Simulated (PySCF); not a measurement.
# From one method to the next for LiAt, part 2 of 4

PySCF 2.14.0; each run moves one setting of the base script, with the edits that it forces.

## (3) Bhandhlyp

Variant 1 changes functional: pw91 → bhandhlyp.

input.py

```python
from pyscf import gto, dft
from pyscf.geomopt.geometric_solver import optimize

mol = gto.M(
    atom='Li 0 0 0; At 0 0 2.52',
    basis='def2-svpd',
    ecp={'At': 'def2-svpd'},
    charge=0,
    spin=0,
    verbose=4,
)
mf = dft.RKS(mol, xc='bhandhlyp')
mf.kernel()
g = mf.nuc_grad_method()
g.grid_response = True
mol_eq = optimize(g.as_scanner(), maxsteps=30)
print('optimised geometry (angstrom)')
print(mol_eq.tostring('raw'))
print('orbital energies (hartree):', mf.mo_energy[..., max(0, mol.nelec[1]-3):mol.nelec[0]+3].round(4))
```

Command:

```bash
> OMP_NUM_THREADS=1 python input.py
```

The log of the run:

```text
[... 36 set-up lines left out, the same as in an earlier log ...]
XC functionals = bhandhlyp
    A. D. Becke.,  J. Chem. Phys. 98, 1372 (1993)
    Defined through Gaussian implementation.
[... 12 set-up lines left out, the same as in an earlier log ...]
init E= -237.187753173049
  HOMO = -1.15551141074421  LUMO = -0.461787542836881  gap/eV = 18.87719
cycle= 1 E= -268.901450577368  delta_E= -31.7  |g|= 2.03  |ddm|= 12.4

WARN: HOMO -0.0288865158480319 == LUMO -0.0285570717773079

cycle= 2 E= -267.516200774658  delta_E= 1.39  |g|= 2.35  |ddm|= 7.39
  HOMO = -0.397431091865973  LUMO = -0.0592722175449856  gap/eV = 9.20177
cycle= 3 E= -269.891347183996  delta_E= -2.38  |g|= 0.384  |ddm|= 3.64
  HOMO = -0.241412205273012  LUMO = -0.0645061315653104  gap/eV = 4.81386
cycle= 4 E= -269.963401082065  delta_E= -0.0721  |g|= 0.133  |ddm|= 1.03
  HOMO = -0.241341587925436  LUMO = -0.0508004344646587  gap/eV = 5.18489
cycle= 5 E= -269.969422143876  delta_E= -0.00602  |g|= 0.0271  |ddm|= 0.207
  HOMO = -0.250697733647518  LUMO = -0.0515826551701561  gap/eV = 5.41820
cycle= 6 E= -269.96965455234  delta_E= -0.000232  |g|= 0.0041  |ddm|= 0.0548
  HOMO = -0.251944927600122  LUMO = -0.0505560361429467  gap/eV = 5.48007
cycle= 7 E= -269.969664876979  delta_E= -1.03e-05  |g|= 0.000397  |ddm|= 0.00912
  HOMO = -0.251825353912445  LUMO = -0.050561158837902  gap/eV = 5.47668
cycle= 8 E= -269.969665047554  delta_E= -1.71e-07  |g|= 4.98e-05  |ddm|= 0.00141
  HOMO = -0.251824916996506  LUMO = -0.0505535622274849  gap/eV = 5.47687
cycle= 9 E= -269.969665051545  delta_E= -3.99e-09  |g|= 5.06e-06  |ddm|= 0.000201
  HOMO = -0.251827240919548  LUMO = -0.0505542535468493  gap/eV = 5.47692
cycle= 10 E= -269.969665051575  delta_E= -3.08e-11  |g|= 7.08e-07  |ddm|= 2.38e-05
  HOMO = -0.251827117505571  LUMO = -0.0505542777962207  gap/eV = 5.47691
Extra cycle  E= -269.969665051577  delta_E= -1.14e-12  |g|= 3.38e-07  |ddm|= 3.43e-06
converged SCF energy = -269.969665051577
Create scanner for <class 'pyscf.grad.rks.Gradients'>
Create scanner for <class 'pyscf.dft.rks.RKS'>
input.py

Current date and time:

#|     Arguments passed to driver run_optimizer():      |#
logIni                    <dir>
maxiter                   30
----------------------------------------------------------
Custom engine selected.
Bonds will be generated from interatomic distances less than 1.20 times sum of covalent radii
6 internal coordinates being used (instead of 6 Cartesians)
Internal coordinate system (atoms numbered from 1):
Distance 1-2
Translation-X 1-2
Translation-Y 1-2
Translation-Z 1-2
Rotation-A 1-2
Rotation-B 1-2
Rotation-C 1-2
> ===== Optimization Info: ====
> Job type: Energy minimization
> Maximum number of optimization cycles: 30
> Initial / maximum trust radius (Angstrom): 0.100 / 0.300
> Convergence Criteria:
> Will converge when all 5 criteria are reached:
>  |Delta-E| < 1.00e-06
>  RMS-Grad  < 3.00e-04
>  Max-Grad  < 4.50e-04
>  RMS-Disp  < 1.20e-03
>  Max-Disp  < 1.80e-03
> === End Optimization Info ===

Geometry optimization cycle 1
Cartesian coordinates (Angstrom)
 Atom        New coordinates             dX        dY        dZ
  Li   0.000000   0.000000   0.000000    0.000000  0.000000  0.000000
  At   0.000000   0.000000   2.520000    0.000000  0.000000  0.000000

WARN: Mole.unit (angstrom) is changed to Bohr

New geometry
   1 Li     0.000000000000   0.000000000000   0.000000000000 AA    0.000000000000   0.000000000000   0.000000000000 Bohr
   2 At     0.000000000000   0.000000000000   2.520000000000 AA    0.000000000000   0.000000000000   4.762109833904 Bohr

******** <class 'pyscf.scf.hf.RKS_Scanner'> ********
method = RKS_Scanner
initial guess = minao
damping factor = 0
level_shift factor = 0
DIIS = <class 'pyscf.scf.diis.CDIIS'>
diis_start_cycle = 1
diis_space = 8
diis_damp = 0
SCF conv_tol = 1e-09
SCF conv_tol_grad = None
SCF max_cycles = 50
direct_scf = True
direct_scf_tol = 1e-13
XC library pyscf.dft.libxc version 7.0.0
    S. Lehtola, C. Steigemann, M. J.T. Oliveira, and M. A.L. Marques.,  SoftwareX 7, 1–5 (2018)
XC functionals = bhandhlyp
    A. D. Becke.,  J. Chem. Phys. 98, 1372 (1993)
    Defined through Gaussian implementation.
radial grids:
    Treutler-Ahlrichs [JCP 102, 346 (1995); DOI:10.1063/1.469408] (M4) radial grids

becke partition: Becke, JCP 88, 2547 (1988); DOI:10.1063/1.454033
pruning grids: <function nwchem_prune>
grids dens level: 3
symmetrized grids: False
atomic radii adjust function: <function treutler_atomic_radii_adjust>
small_rho_cutoff = 0
Set gradient conv threshold to 3.16228e-05
tot grids = 37736
init E= -269.969665051577
  HOMO = -0.251827265485447  LUMO = -0.0505542920663835  gap/eV = 5.47692
cycle= 1 E= -269.969665051576  delta_E= 1.71e-13  |g|= 1.9e-07  |ddm|= 1.26e-06
  HOMO = -0.251827202531361  LUMO = -0.0505542965297403  gap/eV = 5.47691
Extra cycle  E= -269.969665051577  delta_E= -3.41e-13  |g|= 1.28e-07  |ddm|= 6.65e-07
converged SCF energy = -269.969665051577

******** <class 'pyscf.grad.rhf.Gradients_Scanner'> for <class 'pyscf.scf.hf.RKS_Scanner'> ********
unit = Eh/Bohr
grid_response = True
--------------- RKS_Scanner gradients ---------------
         x                y                z
0 Li     0.0000000000     0.0000000000    -0.0043291532
1 At    -0.0000000000    -0.0000000000     0.0043291532
----------------------------------------------
cycle 1: E = -269.969665052  dE = -269.97  norm(grad) = 0.00612235
Step    0 : Gradient = 4.329e-03/4.329e-03 (rms/max) Energy = -269.9696650516
Hessian Eigenvalues: 5.00000e-02 5.00000e-02 5.00000e-02 ... 5.00000e-02 5.00000e-02 5.09765e-02

Geometry optimization cycle 2
Cartesian coordinates (Angstrom)
 Atom        New coordinates             dX        dY        dZ
  Li  -0.000000  -0.000000   0.022470   -0.000000 -0.000000  0.022470
  At   0.000000   0.000000   2.497530    0.000000  0.000000 -0.022470
New geometry
   1 Li    -0.000000000000  -0.000000000000   0.022470057916 AA   -0.000000000000  -0.000000000000   0.042462255464 Bohr
   2 At     0.000000000000   0.000000000000   2.497529942084 AA    0.000000000000   0.000000000000   4.719647578440 Bohr

******** <class 'pyscf.scf.hf.RKS_Scanner'> ********
method = RKS_Scanner
initial guess = minao
damping factor = 0
level_shift factor = 0
DIIS = <class 'pyscf.scf.diis.CDIIS'>
diis_start_cycle = 1
diis_space = 8
diis_damp = 0
SCF conv_tol = 1e-09
SCF conv_tol_grad = None
SCF max_cycles = 50
direct_scf = True
direct_scf_tol = 1e-13
XC library pyscf.dft.libxc version 7.0.0
    S. Lehtola, C. Steigemann, M. J.T. Oliveira, and M. A.L. Marques.,  SoftwareX 7, 1–5 (2018)
XC functionals = bhandhlyp
    A. D. Becke.,  J. Chem. Phys. 98, 1372 (1993)
    Defined through Gaussian implementation.
radial grids:
    Treutler-Ahlrichs [JCP 102, 346 (1995); DOI:10.1063/1.469408] (M4) radial grids

becke partition: Becke, JCP 88, 2547 (1988); DOI:10.1063/1.454033
pruning grids: <function nwchem_prune>
grids dens level: 3
symmetrized grids: False
atomic radii adjust function: <function treutler_atomic_radii_adjust>
small_rho_cutoff = 0
Set gradient conv threshold to 3.16228e-05
tot grids = 37736
init E= -269.972608132112
  HOMO = -0.252539727565726  LUMO = -0.0484650571498264  gap/eV = 5.55315
cycle= 1 E= -269.969845558502  delta_E= 0.00276  |g|= 0.00171  |ddm|= 0.0293
  HOMO = -0.2536723886951  LUMO = -0.049397953801452  gap/eV = 5.55859
cycle= 2 E= -269.969848034577  delta_E= -2.48e-06  |g|= 0.000782  |ddm|= 0.00838
  HOMO = -0.253516332592475  LUMO = -0.0492968403915643  gap/eV = 5.55710
cycle= 3 E= -269.969848352513  delta_E= -3.18e-07  |g|= 0.00021  |ddm|= 0.0019
  HOMO = -0.253468498851974  LUMO = -0.0493134993621123  gap/eV = 5.55534
cycle= 4 E= -269.969848407093  delta_E= -5.46e-08  |g|= 5.32e-05  |ddm|= 0.000908
  HOMO = -0.253488275247388  LUMO = -0.0493095040046887  gap/eV = 5.55599
cycle= 5 E= -269.969848409648  delta_E= -2.56e-09  |g|= 2.84e-05  |ddm|= 0.000216
  HOMO = -0.253481414654373  LUMO = -0.0493098146795203  gap/eV = 5.55579
cycle= 6 E= -269.969848409994  delta_E= -3.46e-10  |g|= 3.21e-06  |ddm|= 6.63e-05
  HOMO = -0.253482758650419  LUMO = -0.0493098442624929  gap/eV = 5.55583
Extra cycle  E= -269.969848410004  delta_E= -1e-11  |g|= 1.75e-06  |ddm|= 1.27e-05
converged SCF energy = -269.969848410004

******** <class 'pyscf.grad.rhf.Gradients_Scanner'> for <class 'pyscf.scf.hf.RKS_Scanner'> ********
unit = Eh/Bohr
grid_response = True
--------------- RKS_Scanner gradients ---------------
         x                y                z
0 Li    -0.0000000000     0.0000000000     0.0001338576
1 At     0.0000000000    -0.0000000000    -0.0001338576
----------------------------------------------
cycle 2: E = -269.96984841  dE = -0.000183358  norm(grad) = 0.000189303
Step    1 : Displace = 2.247e-02/2.247e-02 (rms/max) Trust = 1.000e-01 (=) Grad = 1.339e-04/1.339e-04 (rms/max) E (change) = -269.9698484100 (-1.834e-04) Quality = 0.997
Hessian Eigenvalues: 5.00000e-02 5.00000e-02 5.00000e-02 ... 5.00000e-02 5.00000e-02 5.25527e-02

Geometry optimization cycle 3
Cartesian coordinates (Angstrom)
 Atom        New coordinates             dX        dY        dZ
  Li  -0.000000  -0.000000   0.021796    0.000000 -0.000000 -0.000674
  At   0.000000   0.000000   2.498204   -0.000000  0.000000  0.000674
New geometry
   1 Li    -0.000000000000  -0.000000000000   0.021796120687 AA   -0.000000000000  -0.000000000000   0.041188698676 Bohr
   2 At     0.000000000000   0.000000000000   2.498203879313 AA    0.000000000000   0.000000000000   4.720921135228 Bohr

******** <class 'pyscf.scf.hf.RKS_Scanner'> ********
method = RKS_Scanner
initial guess = minao
damping factor = 0
level_shift factor = 0
DIIS = <class 'pyscf.scf.diis.CDIIS'>
diis_start_cycle = 1
diis_space = 8
diis_damp = 0
SCF conv_tol = 1e-09
SCF conv_tol_grad = None
SCF max_cycles = 50
direct_scf = True
direct_scf_tol = 1e-13
XC library pyscf.dft.libxc version 7.0.0
    S. Lehtola, C. Steigemann, M. J.T. Oliveira, and M. A.L. Marques.,  SoftwareX 7, 1–5 (2018)
XC functionals = bhandhlyp
    A. D. Becke.,  J. Chem. Phys. 98, 1372 (1993)
    Defined through Gaussian implementation.
radial grids:
    Treutler-Ahlrichs [JCP 102, 346 (1995); DOI:10.1063/1.469408] (M4) radial grids

becke partition: Becke, JCP 88, 2547 (1988); DOI:10.1063/1.454033
pruning grids: <function nwchem_prune>
grids dens level: 3
symmetrized grids: False
atomic radii adjust function: <function treutler_atomic_radii_adjust>
small_rho_cutoff = 0
Set gradient conv threshold to 3.16228e-05
tot grids = 37736
init E= -269.969764746035
  HOMO = -0.253459999000499  LUMO = -0.0493724645126852  gap/eV = 5.55350
cycle= 1 E= -269.969848557751  delta_E= -8.38e-05  |g|= 5.14e-05  |ddm|= 0.000892
  HOMO = -0.253426800037899  LUMO = -0.0493442479374995  gap/eV = 5.55337
cycle= 2 E= -269.969848560017  delta_E= -2.27e-09  |g|= 2.28e-05  |ddm|= 0.000253
  HOMO = -0.253431125861086  LUMO = -0.0493472116835356  gap/eV = 5.55341
cycle= 3 E= -269.969848560297  delta_E= -2.8e-10  |g|= 6.57e-06  |ddm|= 5.73e-05
  HOMO = -0.253432132019993  LUMO = -0.0493463403667871  gap/eV = 5.55346
Extra cycle  E= -269.969848560341  delta_E= -4.4e-11  |g|= 3.75e-06  |ddm|= 2.38e-05
converged SCF energy = -269.969848560341

******** <class 'pyscf.grad.rhf.Gradients_Scanner'> for <class 'pyscf.scf.hf.RKS_Scanner'> ********
unit = Eh/Bohr
grid_response = True
--------------- RKS_Scanner gradients ---------------
         x                y                z
0 Li     0.0000000000     0.0000000000    -0.0000108307
1 At    -0.0000000000    -0.0000000000     0.0000108307
----------------------------------------------
cycle 3: E = -269.96984856  dE = -1.50338e-07  norm(grad) = 1.53169e-05
Step    2 : Displace = 6.739e-04/6.739e-04 (rms/max) Trust = 1.414e-01 (+) Grad = 1.083e-05/1.083e-05 (rms/max) E (change) = -269.9698485603 (-1.503e-07) Quality = 0.882
Hessian Eigenvalues: 5.00000e-02 5.00000e-02 5.00000e-02 ... 5.00000e-02 5.00000e-02 5.25527e-02
Converged! =D

    #| If this code has benefited your research, please support us by citing: |#
    #| Wang, L.-P.; Song, C.C. (2016) "Geometry optimization made simple with |#
    #| translation and rotation coordinates", J. Chem, Phys. 144, 214108.     |#
    #|                                     |#
optimised geometry (angstrom)
Li         -0.00000000       -0.00000000        0.02179612
At          0.00000000        0.00000000        2.49820388
orbital energies (hartree): [-0.2837 -0.2518 -0.2518 -0.0506  0.0069  0.0069]
```

Run time: 7.3 s. Hardware: 1 thread of Arm Neoverse V1, shared host; peak memory 0.3 GiB.

Result: at the starting geometry E(SCF) = -269.969665 Eh, 10 cycles, optimised bond 2.476 Å in 3 steps; the optimisation lowers the energy by 0.005 eV.

The steps of the relaxation:

| step | energy from step 1 (hartree) |
| --- | --- |
| 1 | 0.000000 |
| 2 | -0.000183 |
| 3 | -0.000184 |

The bond:

| bond | before (Å) | after (Å) | change (Å) |
| --- | --- | --- | --- |
| Li1–At2 | 2.520 | 2.476 | -0.044 |

[end of part 2 of 4]
